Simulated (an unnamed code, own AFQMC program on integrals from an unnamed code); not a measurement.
# The iodine atom (doublet): AFQMC on the coupled-cluster ladder as a free ligand, def2-SVP

How near does AFQMC come to the top of the ladder for the iodine atom (doublet)?

Method: def2-SVP, frozen cores; program: unnamed code, Gaussian basis, and an in-house AFQMC program on its integrals; all values are calculated.

The runs, in order: Full CI; PBE (unrestricted); CCSD(T) on UHF; r2SCAN (unrestricted); PBE0 (unrestricted); B3LYP (unrestricted); CCSDT(Q) on UHF; wB97M-V (unrestricted); B2PLYP (unrestricted); CCSDTQ on UHF; Phaseless AFQMC, CISD trial on UHF; Phaseless AFQMC, single-determinant trial on UHF; Free-projection AFQMC, CISD trial on UHF.

## (1) The atom

A free atom, in its lowest state of this spin that the program finds. No spin-orbit coupling is included. Elements past krypton take def2 core potentials.

1 atom, charge 0, spin multiplicity 2.

## (2) Full CI

in.yaml reads:

```yaml
crystal:
  periodic: [false, false, false]
  atoms:
    - {symbol: I, position_ang: [-1.713100, -0.557600, -1.505300]}
basis:
  gaussian: {orbitals: def2-SVP}
magnetization: {spin_polarized: false, initial_magnetization: 1}
correlation: {method: fci, electrons: outside_noble_gas}
```

On the command line:

```
$ dft run in.yaml --threads 1 --pin off --events-out ev --progress --plain --max-ram 16896MiB --backend cuda --devices 0, --max-vram 18GiB
```

The program printed:

```text
Functional definition: HF
  name "HF"
  cite "Fock, Z. Phys. 61, 126 (1930) doi:10.1007/BF01340294"
  parent pbe
  exchange = exact_x
  correlation = 0
212 factors; integrals over basis functions are off by at most 2.1e-8 eV
mean field evaluation 1: about -8072.1384 eV, gradient 2.4e0 eV
mean field evaluation 2: about -8072.1384 eV, gradient 2.4e0 eV
mean field evaluation 4: about -8072.1634 eV, gradient 1.5e-1 eV
mean field evaluation 8: about -8072.1635 eV, gradient 6.9e-7 eV
mean field evaluation 16: about -8072.1635 eV, gradient 2.6e-6 eV
mean field evaluation 32: about -8072.1635 eV, gradient 1.9e-4 eV
mean field -8072.16347000 eV, -296.6465360137 hartree, gradient 1.8e-6 eV, S^2 0.750000; 3 other end points of the search recorded, 0 dependent functions left out
9 core orbitals not correlated: weight in the atoms' cores, before any rotation towards them, 1.000 or more for the frozen orbitals, at most 0.000 for the correlated occupied ones
reference -8072.16347000 eV, -296.6465360137 hartree; 4, 3 occupied and 13, 14 virtual orbitals, 212 factors
state -8074.73313905 eV, -296.7409696095 hartree
Total energy: -8074.73313905 eV, -296.7409696095 hartree
```

Run time: 2 s. Hardware: 1 × NVIDIA H100 80GB HBM3 with 1 thread of AMD EPYC 7R13 (Zen 3), shared host; peak host memory 1.8 GiB.

From the report: 202,300 determinants, symmetry B2u.

## (3) PBE (unrestricted)

in.yaml reads:

```yaml
crystal:
  periodic: [false, false, false]
  atoms:
    - {symbol: I, position_ang: [-1.713100, -0.557600, -1.505300]}
basis:
  gaussian: {orbitals: def2-SVP}
magnetization: {spin_polarized: true, initial_magnetization: 1}
hamiltonian: {xc: {name: PBE}}
output: {orbitals: {seedname: orbitals}}
```

On the command line:

```
$ dft run in.yaml --threads 1 --pin off --events-out ev --progress --plain --max-ram 5632MiB --backend cpu
```

The program printed:

```text
Functional definition: PBE
  name "PBE"
  cite "Perdew, Burke & Ernzerhof, Phys. Rev. Lett. 77, 3865 (1996) doi:10.1103/PhysRevLett.77.3865"
  parent pbe
  parameter kappa = 0.804
  parameter beta = 0.06672455060314922
  exchange = pbe_x(kappa = kappa, mu = beta*pi^2/3)
  correlation = pbe_c(beta = beta)
145 factors; integrals over basis functions are off by at most 1.7e-4 eV
mean field evaluation 1: about -8099.5736 eV, gradient 2.6e0 eV
mean field evaluation 2: about -8099.5190 eV, gradient 3.7e0 eV
mean field evaluation 4: about -8099.6081 eV, gradient 1.5e0 eV
mean field evaluation 8: about -8099.6082 eV, gradient 1.5e0 eV
mean field evaluation 16: about -8099.6262 eV, gradient 4.8e-2 eV
mean field evaluation 32: about -8099.6262 eV, gradient 1.6e-4 eV
mean field -8099.62620915 eV, -297.6557730626 hartree, gradient 7.4e-6 eV, S^2 0.751039; 3 other end points of the search recorded, 0 dependent functions left out
reference -8099.62622666 eV, -297.6557737059 hartree; 13, 12 occupied and 13, 14 virtual orbitals, 145 factors
Total energy: -8099.62622666 eV, -297.6557737059 hartree
```

It took 0.64 s on 1 thread of AMD EPYC 7R13 (Zen 3), shared host; peak memory 1.8 GiB.

From the report: ⟨S²⟩ of the determinant 0.751 (pure doublet: 0.75).

## (4) CCSD(T) on UHF

in.yaml: that of step 3 with these lines changed.

```diff
@@ -7,3 +7,2 @@
 magnetization: {spin_polarized: true, initial_magnetization: 1}
-hamiltonian: {xc: {name: PBE}}
-output: {orbitals: {seedname: orbitals}}
+correlation: {method: ccsd_t, electrons: outside_noble_gas, hamiltonian_folder: ham}
```

On the command line:

```
$ dft run in.yaml --threads 1 --pin off --events-out ev --progress --plain --max-ram 16896MiB --backend cuda --devices 0, --max-vram 18GiB
```

The program printed:

```text
Functional definition: HF
  name "HF"
  cite "Fock, Z. Phys. 61, 126 (1930) doi:10.1007/BF01340294"
  parent pbe
  exchange = exact_x
  correlation = 0
145 factors; integrals over basis functions are off by at most 1.7e-4 eV
mean field evaluation 1: about -8072.1437 eV, gradient 3.5e0 eV
mean field evaluation 2: about -8072.1439 eV, gradient 3.5e0 eV
mean field evaluation 4: about -8072.2464 eV, gradient 2.5e-1 eV
mean field evaluation 8: about -8072.2470 eV, gradient 5.1e-7 eV
mean field evaluation 16: about -8072.2470 eV, gradient 3.4e-3 eV
mean field evaluation 32: about -8072.2467 eV, gradient 2.5e-1 eV
mean field evaluation 64: about -8072.2470 eV, gradient 2.2e-2 eV
mean field -8072.24702136 eV, -296.6496064692 hartree, gradient 9.7e-6 eV, S^2 0.755775; 4 other end points of the search recorded, 0 dependent functions left out
9 core orbitals not correlated: weight in the atoms' cores, before any rotation towards them, 1.000 or more for the frozen orbitals, at most 0.000 for the correlated occupied ones
reference -8072.24702136 eV, -296.6496064692 hartree; 4, 3 occupied and 13, 14 virtual orbitals, 145 factors
second order -2.12086484 eV of doubles, -0.00000000 eV of singles
cycle   1  -2.39275628 eV  change   -2.7e-1 eV  update   3.3e-2
cycle   2  -2.45766704 eV  change   -6.5e-2 eV  update   9.8e-3
cycle   3  -2.46168656 eV  change   -4.0e-3 eV  update   1.8e-3
cycle   4  -2.46182983 eV  change   -1.4e-4 eV  update   2.2e-4
cycle   5  -2.46179518 eV  change    3.5e-5 eV  update   4.4e-5
cycle   6  -2.46180498 eV  change   -9.8e-6 eV  update   1.1e-5
cycle   7  -2.46180107 eV  change    3.9e-6 eV  update   2.0e-6
perturbative correction -0.02116251 eV, -0.0007777078 hartree
Total energy: -8074.72998493 eV, -296.7408536977 hartree
```

Run time: 1.3 s. Hardware: 1 × NVIDIA H100 80GB HBM3 with 1 thread of AMD EPYC 7R13 (Zen 3), shared host; peak host memory 1.8 GiB.

From the report: ⟨S²⟩ of the determinant 0.756 (pure doublet: 0.75); correlation -2.4830 eV; T1 0.005; largest double amplitude 0.05.

This run also writes the integrals to the folder ham.

## (5) r2SCAN (unrestricted)

in.yaml: that of step 4 with these lines changed.

```diff
@@ -7,2 +7,2 @@
 magnetization: {spin_polarized: true, initial_magnetization: 1}
-correlation: {method: ccsd_t, electrons: outside_noble_gas, hamiltonian_folder: ham}
+hamiltonian: {xc: {name: r2SCAN}}
```

On the command line:

```
$ dft run in.yaml --threads 1 --pin off --events-out ev --progress --plain --max-ram 5632MiB --backend cpu
```

The program printed:

```text
Functional definition: r2SCAN
  name "r2SCAN"
  cite "Furness, Kaplan, Ning, Perdew & Sun, J. Phys. Chem. Lett. 11, 8208 (2020) doi:10.1021/acs.jpclett.0c02405"
  cite "Furness, Kaplan, Ning, Perdew & Sun, J. Phys. Chem. Lett. 11, 9248 (2020) doi:10.1021/acs.jpclett.0c03077"
  parent r2scan
  parameter k0 = 0.174
  parameter k1 = 0.065
  parameter a1 = 4.9479
  exchange = r2scan_x(k0 = k0, k1 = k1, a1 = a1)
  correlation = r2scan_c
145 factors; integrals over basis functions are off by at most 1.7e-4 eV
mean field evaluation 1: about -8103.1103 eV, gradient 2.6e0 eV
mean field evaluation 2: about -8103.1580 eV, gradient 9.7e-1 eV
mean field evaluation 4: about -8103.1625 eV, gradient 2.1e-2 eV
mean field evaluation 8: about -8103.1616 eV, gradient 5.4e-4 eV
mean field evaluation 16: about -8103.1616 eV, gradient 2.6e-4 eV
mean field -8103.16164990 eV, -297.7856981134 hartree, gradient 1.5e-5 eV, S^2 0.752289; 2 other end points of the search recorded, 0 dependent functions left out
reference -8103.16165528 eV, -297.7856983112 hartree; 13, 12 occupied and 13, 14 virtual orbitals, 145 factors
Total energy: -8103.16165528 eV, -297.7856983112 hartree
```

It took 1.2 s on 1 thread of AMD EPYC 7R13 (Zen 3), shared host; peak memory 1.8 GiB.

From the report: ⟨S²⟩ of the determinant 0.752 (pure doublet: 0.75).

## (6) PBE0 (unrestricted)

in.yaml: that of step 5 with these lines changed.

```diff
@@ -7,2 +7,3 @@
 magnetization: {spin_polarized: true, initial_magnetization: 1}
-hamiltonian: {xc: {name: r2SCAN}}
+hamiltonian: {xc: {name: PBE0}}
+output: {orbitals: {seedname: orbitals}}
```

The command is unchanged.

The program printed:

```text
Functional definition: PBE0
  name "PBE0"
  cite "Adamo & Barone, J. Chem. Phys. 110, 6158 (1999) doi:10.1063/1.478522"
  cite "Perdew, Burke & Ernzerhof, Phys. Rev. Lett. 77, 3865 (1996) doi:10.1103/PhysRevLett.77.3865"
  parent pbe
  parameter a = 0.25
  parameter kappa = 0.804
  parameter beta = 0.06672455060314922
  exchange = (1 - a)*pbe_x(kappa = kappa, mu = beta*pi^2/3) + a*exact_x
  correlation = pbe_c(beta = beta)
145 factors; integrals over basis functions are off by at most 1.7e-4 eV
mean field evaluation 1: about -8100.3641 eV, gradient 2.3e0 eV
mean field evaluation 2: about -8100.4012 eV, gradient 6.6e-1 eV
mean field evaluation 4: about -8100.4036 eV, gradient 2.9e-1 eV
mean field evaluation 8: about -8100.4039 eV, gradient 3.7e-4 eV
mean field -8100.40386348 eV, -297.6843513321 hartree, gradient 1.1e-5 eV, S^2 0.751809; 0 other end points of the search recorded, 0 dependent functions left out
reference -8100.40387659 eV, -297.6843518137 hartree; 13, 12 occupied and 13, 14 virtual orbitals, 145 factors
Total energy: -8100.40387659 eV, -297.6843518137 hartree
```

Run time: 0.34 s. Hardware: 1 thread of AMD EPYC 7R13 (Zen 3), shared host; peak memory 1.8 GiB.

From the report: ⟨S²⟩ of the determinant 0.752 (pure doublet: 0.75).

## (7) B3LYP (unrestricted)

in.yaml: that of step 6 with these lines changed.

```diff
@@ -7,3 +7,2 @@
 magnetization: {spin_polarized: true, initial_magnetization: 1}
-hamiltonian: {xc: {name: PBE0}}
-output: {orbitals: {seedname: orbitals}}
+hamiltonian: {xc: {name: B3LYP}}
```

The command is unchanged.

The program printed:

```text
Functional definition: B3LYP
  name "B3LYP"
  cite "Stephens, Devlin, Chabalowski & Frisch, J. Phys. Chem. 98, 11623 (1994) doi:10.1021/j100096a001"
  cite "Becke, Phys. Rev. A 38, 3098 (1988) doi:10.1103/PhysRevA.38.3098"
  cite "Lee, Yang & Parr, Phys. Rev. B 37, 785 (1988) doi:10.1103/PhysRevB.37.785"
  cite "Vosko, Wilk & Nusair, Can. J. Phys. 58, 1200 (1980) doi:10.1139/p80-159"
  parameter a0 = 0.2
  parameter ax = 0.72
  parameter ac = 0.81
  exchange = (1 - a0 - ax)*slater_x + ax*b88_x + a0*exact_x
  correlation = (1 - ac)*vwn_rpa_c + ac*lyp_c
145 factors; integrals over basis functions are off by at most 1.7e-4 eV
mean field evaluation 1: about -8102.6535 eV, gradient 2.3e0 eV
mean field evaluation 2: about -8102.6885 eV, gradient 9.0e-1 eV
mean field evaluation 4: about -8102.6924 eV, gradient 3.1e-1 eV
mean field evaluation 8: about -8102.6927 eV, gradient 2.2e-4 eV
mean field evaluation 16: about -8102.6927 eV, gradient 2.3e-5 eV
mean field -8102.69270765 eV, -297.7684648036 hartree, gradient 7.2e-6 eV, S^2 0.751240; 1 other end points of the search recorded, 0 dependent functions left out
reference -8102.69284684 eV, -297.7684699190 hartree; 13, 12 occupied and 13, 14 virtual orbitals, 145 factors
Total energy: -8102.69284684 eV, -297.7684699190 hartree
```

Run time: 0.55 s. Hardware: 1 thread of AMD EPYC 7R13 (Zen 3), shared host; peak memory 1.8 GiB.

From the report: ⟨S²⟩ of the determinant 0.751 (pure doublet: 0.75).

## (8) CCSDT(Q) on UHF

in.yaml: that of step 7 with these lines changed.

```diff
@@ -7,2 +7,2 @@
 magnetization: {spin_polarized: true, initial_magnetization: 1}
-hamiltonian: {xc: {name: B3LYP}}
+correlation: {method: ccsdt_q, electrons: outside_noble_gas}
```

On the command line:

```
$ dft run in.yaml --threads 1 --pin off --events-out ev --progress --plain --max-ram 16896MiB --backend cuda --devices 0, --max-vram 18GiB
```

The program printed:

```text
Functional definition: HF
  name "HF"
  cite "Fock, Z. Phys. 61, 126 (1930) doi:10.1007/BF01340294"
  parent pbe
  exchange = exact_x
  correlation = 0
212 factors; integrals over basis functions are off by at most 2.1e-8 eV
mean field evaluation 1: about -8072.1436 eV, gradient 3.5e0 eV
mean field evaluation 2: about -8072.1439 eV, gradient 3.5e0 eV
mean field evaluation 4: about -8072.2464 eV, gradient 2.5e-1 eV
mean field evaluation 8: about -8072.2470 eV, gradient 2.4e-6 eV
mean field evaluation 16: about -8072.2469 eV, gradient 7.0e-2 eV
mean field evaluation 32: about -8072.2470 eV, gradient 9.7e-6 eV
mean field evaluation 64: about -8072.2465 eV, gradient 2.5e-1 eV
mean field -8072.24702152 eV, -296.6496064752 hartree, gradient 1.1e-6 eV, S^2 0.755775; 4 other end points of the search recorded, 0 dependent functions left out
9 core orbitals not correlated: weight in the atoms' cores, before any rotation towards them, 1.000 or more for the frozen orbitals, at most 0.000 for the correlated occupied ones
reference -8072.24702152 eV, -296.6496064752 hartree; 4, 3 occupied and 13, 14 virtual orbitals, 212 factors
second order -2.12086990 eV of doubles, -0.00000000 eV of singles
cycle   1  -2.39276156 eV  change   -2.7e-1 eV  update   3.5e-2
cycle   2  -2.47979041 eV  change   -8.7e-2 eV  update   1.2e-2
cycle   3  -2.48715130 eV  change   -7.4e-3 eV  update   2.4e-3
cycle   4  -2.48699986 eV  change    1.5e-4 eV  update   4.6e-4
cycle   5  -2.48700239 eV  change   -2.5e-6 eV  update   1.4e-4
cycle   6  -2.48704881 eV  change   -4.6e-5 eV  update   3.8e-5
cycle   7  -2.48703616 eV  change    1.3e-5 eV  update   8.7e-6
cycle   8  -2.48703613 eV  change    2.9e-8 eV  update   1.5e-6
cycle   9  -2.48703627 eV  change   -1.5e-7 eV  update   3.7e-7
perturbative correction -0.00324196 eV, -0.0001191398 hartree
Total energy: -8074.73729975 eV, -296.7411225122 hartree
```

Run time: 1.5 s. Hardware: 1 × NVIDIA H100 80GB HBM3 with 1 thread of AMD EPYC 7R13 (Zen 3), shared host; peak host memory 1.8 GiB.

From the report: ⟨S²⟩ of the determinant 0.756 (pure doublet: 0.75); correlation -2.4903 eV; T1 0.005; largest double amplitude 0.05.

## (9) wB97M-V (unrestricted)

in.yaml: that of step 8 with these lines changed.

```diff
@@ -7,2 +7,3 @@
 magnetization: {spin_polarized: true, initial_magnetization: 1}
-correlation: {method: ccsdt_q, electrons: outside_noble_gas}
+hamiltonian: {xc: {name: wB97M-V}}
+output: {orbitals: {seedname: orbitals}}
```

On the command line:

```
$ dft run in.yaml --threads 1 --pin off --events-out ev --progress --plain --max-ram 5632MiB --backend cpu
```

The program printed:

```text
Functional definition: wB97M-V
  name "wB97M-V"
  cite "Mardirossian & Head-Gordon, J. Chem. Phys. 144, 214110 (2016) doi:10.1063/1.4952647"
  cite "Becke, J. Chem. Phys. 107, 8554 (1997) doi:10.1063/1.475007"
  cite "Vydrov & Van Voorhis, J. Chem. Phys. 133, 244103 (2010) doi:10.1063/1.3521275"
  # Of w^i u^j: cxij and so on, Table III.
  parameter omega = 0.3/bohr
  parameter cx = 0.15
  parameter cx01 = 1.007
  parameter cx10 = 0.259
  parameter css00 = 0.443
  parameter css04 = -1.437
  parameter css10 = -4.535
  parameter css20 = -3.390
  parameter css43 = 4.278
  parameter cos00 = 1.000
  parameter cos10 = 1.358
  parameter cos20 = 2.924
  parameter cos21 = -8.812
  parameter cos60 = -1.390
  parameter cos61 = 9.142
  parameter b = 6.0
  parameter c = 0.01
  gx(w, u) = 1 - cx + cx01*u + cx10*w
  gss(w, u) = css00 + css04*u^4 + css10*w + css20*w^2 + css43*w^4*u^3
  gos(w, u) = cos00 + cos10*w + (cos20 + cos21*u)*w^2 + (cos60 + cos61*u)*w^6
  exchange = spin_sum(e_x_unif_sr(omega)*gx(b97_w, b97_u_x)) + cx*exact_x_sr(omega) + exact_x_lr(omega)
  correlation = spin_sum(e_c_pw_mod_same_spin*gss(b97_w, b97_u_same))
      + integral(e_c_pw_mod_opposite_spin*gos(b97_w_opposite, b97_u_opposite)) + vv10(b, c)
145 factors; integrals over basis functions are off by at most 1.7e-4 eV
54 factors; integrals over basis functions are off by at most 1.6e-5 eV
mean field evaluation 1: about -8099.5758 eV, gradient 2.1e0 eV
mean field evaluation 2: about -8099.6061 eV, gradient 4.3e-1 eV
mean field evaluation 4: about -8099.6086 eV, gradient 7.2e-2 eV
mean field evaluation 8: about -8099.6086 eV, gradient 5.7e-4 eV
mean field -8099.60860762 eV, -297.6551262182 hartree, gradient 6.2e-5 eV, S^2 0.751623; 0 other end points of the search recorded, 0 dependent functions left out
reference -8099.60862816 eV, -297.6551269730 hartree; 13, 12 occupied and 13, 14 virtual orbitals, 145 factors
Total energy: -8099.60862816 eV, -297.6551269730 hartree
```

Run time: 1.4 s. Hardware: 1 thread of AMD EPYC 7R13 (Zen 3), shared host; peak memory 1.8 GiB.

From the report: ⟨S²⟩ of the determinant 0.752 (pure doublet: 0.75).

## (10) B2PLYP (unrestricted)

in.yaml: that of step 9 with these lines changed.

```diff
@@ -7,3 +7,3 @@
 magnetization: {spin_polarized: true, initial_magnetization: 1}
-hamiltonian: {xc: {name: wB97M-V}}
-output: {orbitals: {seedname: orbitals}}
+hamiltonian: {xc: {name: B2PLYP}}
+correlation: {electrons: outside_noble_gas}
```

The command is unchanged.

The program printed:

```text
Functional definition: B2PLYP
  name "B2PLYP"
  cite "Grimme, J. Chem. Phys. 124, 034108 (2006) doi:10.1063/1.2148954"
  cite "Becke, Phys. Rev. A 38, 3098 (1988) doi:10.1103/PhysRevA.38.3098"
  cite "Lee, Yang & Parr, Phys. Rev. B 37, 785 (1988) doi:10.1103/PhysRevB.37.785"
  parameter a = 0.53
  parameter c = 0.27
  exchange = (1 - a)*b88_x + a*exact_x
  correlation = (1 - c)*lyp_c + c*(mp2_os + mp2_ss)
145 factors; integrals over basis functions are off by at most 1.7e-4 eV
mean field evaluation 1: about -8091.5712 eV, gradient 2.3e0 eV
mean field evaluation 2: about -8091.5715 eV, gradient 2.3e0 eV
mean field evaluation 4: about -8091.6157 eV, gradient 9.3e-2 eV
mean field evaluation 8: about -8091.6157 eV, gradient 7.0e-4 eV
mean field evaluation 16: about -8091.6157 eV, gradient 4.5e-6 eV
mean field -8091.61571343 eV, -297.3613927744 hartree, gradient 4.5e-6 eV, S^2 0.752627; 0 other end points of the search recorded, 0 dependent functions left out
9 core orbitals not correlated: weight in the atoms' cores, before any rotation towards them, 1.000 or more for the frozen orbitals, at most 0.000 for the correlated occupied ones
reference -8091.61580238 eV, -297.3613960433 hartree; 4, 3 occupied and 13, 14 virtual orbitals, 145 factors
second order -2.60484582 eV of doubles, -0.00000000 eV of singles
Total energy: -8092.31911075 eV, -297.3872421492 hartree
```

Run time: 0.43 s. Hardware: 1 thread of AMD EPYC 7R13 (Zen 3), shared host; peak memory 1.8 GiB.

From the report: ⟨S²⟩ of the determinant 0.753 (pure doublet: 0.75).

## (11) CCSDTQ on UHF

in.yaml: that of step 10 with these lines changed.

```diff
@@ -7,3 +7,2 @@
 magnetization: {spin_polarized: true, initial_magnetization: 1}
-hamiltonian: {xc: {name: B2PLYP}}
-correlation: {electrons: outside_noble_gas}
+correlation: {method: ccsdtq, electrons: outside_noble_gas}
```

On the command line:

```
$ dft run in.yaml --threads 1 --pin off --events-out ev --progress --plain --max-ram 16896MiB --backend cuda --devices 0, --max-vram 18GiB
```

The program printed:

```text
Functional definition: HF
  name "HF"
  cite "Fock, Z. Phys. 61, 126 (1930) doi:10.1007/BF01340294"
  parent pbe
  exchange = exact_x
  correlation = 0
212 factors; integrals over basis functions are off by at most 2.1e-8 eV
mean field evaluation 1: about -8072.1436 eV, gradient 3.5e0 eV
mean field evaluation 2: about -8072.1439 eV, gradient 3.5e0 eV
mean field evaluation 4: about -8072.2464 eV, gradient 2.5e-1 eV
mean field evaluation 8: about -8072.2470 eV, gradient 2.4e-6 eV
mean field evaluation 16: about -8072.2469 eV, gradient 7.0e-2 eV
mean field evaluation 32: about -8072.2470 eV, gradient 9.7e-6 eV
mean field evaluation 64: about -8072.2465 eV, gradient 2.5e-1 eV
mean field -8072.24702152 eV, -296.6496064752 hartree, gradient 1.1e-6 eV, S^2 0.755775; 4 other end points of the search recorded, 0 dependent functions left out
9 core orbitals not correlated: weight in the atoms' cores, before any rotation towards them, 1.000 or more for the frozen orbitals, at most 0.000 for the correlated occupied ones
reference -8072.24702152 eV, -296.6496064752 hartree; 4, 3 occupied and 13, 14 virtual orbitals, 212 factors
second order -2.12086990 eV of doubles, -0.00000000 eV of singles
cycle   1  -2.39276156 eV  change   -2.7e-1 eV  update   3.5e-2
cycle   2  -2.48532486 eV  change   -9.3e-2 eV  update   1.2e-2
cycle   3  -2.49056746 eV  change   -5.2e-3 eV  update   2.4e-3
cycle   4  -2.49061571 eV  change   -4.8e-5 eV  update   5.1e-4
cycle   5  -2.49065579 eV  change   -4.0e-5 eV  update   1.7e-4
cycle   6  -2.49069944 eV  change   -4.4e-5 eV  update   4.0e-5
cycle   7  -2.49068249 eV  change    1.7e-5 eV  update   9.9e-6
cycle   8  -2.49068238 eV  change    1.1e-7 eV  update   2.2e-6
cycle   9  -2.49068292 eV  change   -5.4e-7 eV  update   5.7e-7
Total energy: -8074.73770444 eV, -296.7411373843 hartree
```

Run time: 4 s. Hardware: 1 × NVIDIA H100 80GB HBM3 with 1 thread of AMD EPYC 7R13 (Zen 3), shared host; peak host memory 1.8 GiB.

From the report: ⟨S²⟩ of the determinant 0.756 (pure doublet: 0.75); correlation -2.4907 eV; T1 0.005; largest double amplitude 0.05.

[end of part 1 of 2]
